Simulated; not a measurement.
## Nudged elastic band run: Mg8CuO8, charge +1

input.yaml

```yaml
crystal:
  lattice:
    - [0.0, 4.2133, 4.2133]
    - [4.2133, 0.0, 4.2133]
    - [4.2133, 4.2133, 0.0]
  atoms:
    - { symbol: Mg, position: [0.00044973, 0.00062199, 0.00120728] }
    - { symbol: O, position: [0.24253728, 0.24270685, 0.2432803] }
    - { symbol: Mg, position: [0.00045566, 0.00061906, 0.49794157] }
    - { symbol: O, position: [0.24250582, 0.24265862, 0.77184329] }
    - { symbol: Mg, position: [0.00039277, 0.49733902, 0.00124619] }
    - { symbol: O, position: [0.24256104, 0.77078437, 0.24344344] }
    - { symbol: Mg, position: [-0.05032591, 0.51650419, 0.51701125] }
    - { symbol: O, position: [0.24786546, 0.75035351, 0.75101608] }
    - { symbol: Mg, position: [0.49718456, 0.00055445, 0.00124805] }
    - { symbol: O, position: [0.77052863, 0.24275764, 0.24347905] }
    - { symbol: Mg, position: [0.51630132, -0.05004942, 0.51698462] }
    - { symbol: O, position: [0.75018309, 0.24801604, 0.75103016] }
    - { symbol: Mg, position: [0.51605965, 0.51622621, -0.04897541] }
    - { symbol: O, position: [0.75017418, 0.75036346, 0.24859116] }
    - { symbol: Mg, position: [0.51610963, 0.51626215, 0.51695767] }
    - { symbol: O, position: [0.75016642, 0.75034444, 0.7511066] }
    - { symbol: Cu, position: [0.37421457, 0.37453821, 0.37583551] }
total_charge: 1
basis:
  ecutwfc: 420.0
kpoints:
  mp_grid: { grid: [2, 2, 2] }
hamiltonian:
  xc: pbe
  dispersion: d3bj
  pseudopotentials: { kind: paw, paw: { folder: soft_1 } }
scf:
  occupations: { method: gaussian, width: 0.02 }
  lower_state_search: "off"
neb:
  images: 5
  f_tol: 0.05
  initial_path: idpp
  max_iterations: 61
  final_atoms:
    - { symbol: Mg, position: [-0.01578059, 0.04844581, -0.01608069] }
    - { symbol: O, position: [0.25777234, 0.22760074, 0.25750486] }
    - { symbol: Mg, position: [0.00305549, -0.0017049, 0.49957886] }
    - { symbol: O, position: [0.25237045, 0.24853803, 0.74977813] }
    - { symbol: Mg, position: [-0.01588237, 0.48258262, -0.01615617] }
    - { symbol: O, position: [0.25771032, 0.75630669, 0.25740513] }
    - { symbol: Mg, position: [-0.01602867, 0.48255292, 0.55017677] }
    - { symbol: O, position: [0.25769478, 0.75616988, 0.72925524] }
    - { symbol: Mg, position: [0.49987708, -0.0017003, 0.00276713] }
    - { symbol: O, position: [0.75008323, 0.24851531, 0.25209294] }
    - { symbol: Mg, position: [0.49983729, -0.00167669, 0.49952384] }
    - { symbol: O, position: [0.75009782, 0.24845926, 0.74978643] }
    - { symbol: Mg, position: [0.55063969, 0.48251651, -0.01638035] }
    - { symbol: O, position: [0.72968829, 0.7561061, 0.25735686] }
    - { symbol: Mg, position: [0.49982115, 0.50157891, 0.49952363] }
    - { symbol: O, position: [0.75008808, 0.75094273, 0.74975389] }
    - { symbol: Cu, position: [0.12613626, 0.62355576, 0.12558495] }
  order_check: true
```

Command:

```bash
$ dft run input.yaml --threads 1 --pin off --max-ram 3072MiB --backend cpu --events-out ev --progress --plain --runs-dir out
```

Output, in part (warnings, iteration lines):

```
NEB end point (image 0): max|allowed force component| = 2.735e-3 eV/Å (the criterion of neb.relax_end_points is 1.000e-2)
NEB end point (image 6): max|allowed force component| = 6.701e-3 eV/Å (the criterion of neb.relax_end_points is 1.000e-2)
NEB iter   1: max|band force component| = 1.015e1 eV/Å  barrier→ = 3.4439 eV  barrier← = 3.4439 eV  Δτ_max = 0.0752 Å  (70 SCF iters)
NEB iter   2: max|band force component| = 5.134e0 eV/Å  barrier→ = 1.7528 eV  barrier← = 1.7528 eV  Δτ_max = 0.0950 Å  (43 SCF iters)
NEB iter   3: max|band force component| = 1.245e0 eV/Å  barrier→ = 0.7749 eV  barrier← = 0.7749 eV  Δτ_max = 0.0214 Å  (43 SCF iters)
NEB iter   4: max|band force component| = 4.197e-1 eV/Å  barrier→ = 0.7283 eV  barrier← = 0.7283 eV  CI = image 3  Δτ_max = 0.0154 Å  (38 SCF iters)
NEB iter   5: max|band force component| = 1.147e-1 eV/Å  barrier→ = 0.7218 eV  barrier← = 0.7218 eV  CI = image 3  Δτ_max = 0.0133 Å  (34 SCF iters)
NEB iter   6: max|band force component| = 1.531e-1 eV/Å  barrier→ = 0.7177 eV  barrier← = 0.7177 eV  CI = image 3  Δτ_max = 0.0067 Å  (30 SCF iters)
NEB iter   7: max|band force component| = 1.106e-1 eV/Å  barrier→ = 0.7157 eV  barrier← = 0.7157 eV  CI = image 3  Δτ_max = 0.0133 Å  (30 SCF iters)
NEB iter   8: max|band force component| = 4.101e-2 eV/Å  barrier→ = 0.7132 eV  barrier← = 0.7132 eV  CI = image 3  Δτ_max = 0.0000 Å  (302 SCF iters)
```

The run converged. By the program's own check the climbing image is a first-order saddle point (lowest curvatures found: -3.70 and 0.24 eV/Å²). Limits of this set-up: coarse k mesh, charged cell in a uniform background, uncorrected.

Final band (atoms are numbered from 1 in the order of the input):

```json
{"image": "0", "path coordinate (Å)": "0.00", "energy (eV)": "0.00", "O4–Cu17 (Å)": "1.93", "O10–Cu17 (Å)": "1.93", "O8–Cu17 (Å)": "3.49"}
{"image": "1", "path coordinate (Å)": "0.43", "energy (eV)": "0.12", "O4–Cu17 (Å)": "2.04", "O10–Cu17 (Å)": "2.03", "O8–Cu17 (Å)": "3.19"}
{"image": "2", "path coordinate (Å)": "0.85", "energy (eV)": "0.45", "O4–Cu17 (Å)": "2.24", "O10–Cu17 (Å)": "2.23", "O8–Cu17 (Å)": "2.87"}
{"image": "3", "path coordinate (Å)": "1.28", "energy (eV)": "0.71", "O4–Cu17 (Å)": "2.55", "O10–Cu17 (Å)": "2.52", "O8–Cu17 (Å)": "2.53"}
{"image": "4", "path coordinate (Å)": "1.70", "energy (eV)": "0.45", "O4–Cu17 (Å)": "2.88", "O10–Cu17 (Å)": "2.86", "O8–Cu17 (Å)": "2.23"}
{"image": "5", "path coordinate (Å)": "2.13", "energy (eV)": "0.12", "O4–Cu17 (Å)": "3.20", "O10–Cu17 (Å)": "3.19", "O8–Cu17 (Å)": "2.03"}
{"image": "6", "path coordinate (Å)": "2.55", "energy (eV)": "0.00", "O4–Cu17 (Å)": "3.49", "O10–Cu17 (Å)": "3.49", "O8–Cu17 (Å)": "1.93"}
```

Run time: 6.4 min on 1 thread of Arm Neoverse V2 (shared host), peak memory 0.7 GiB.
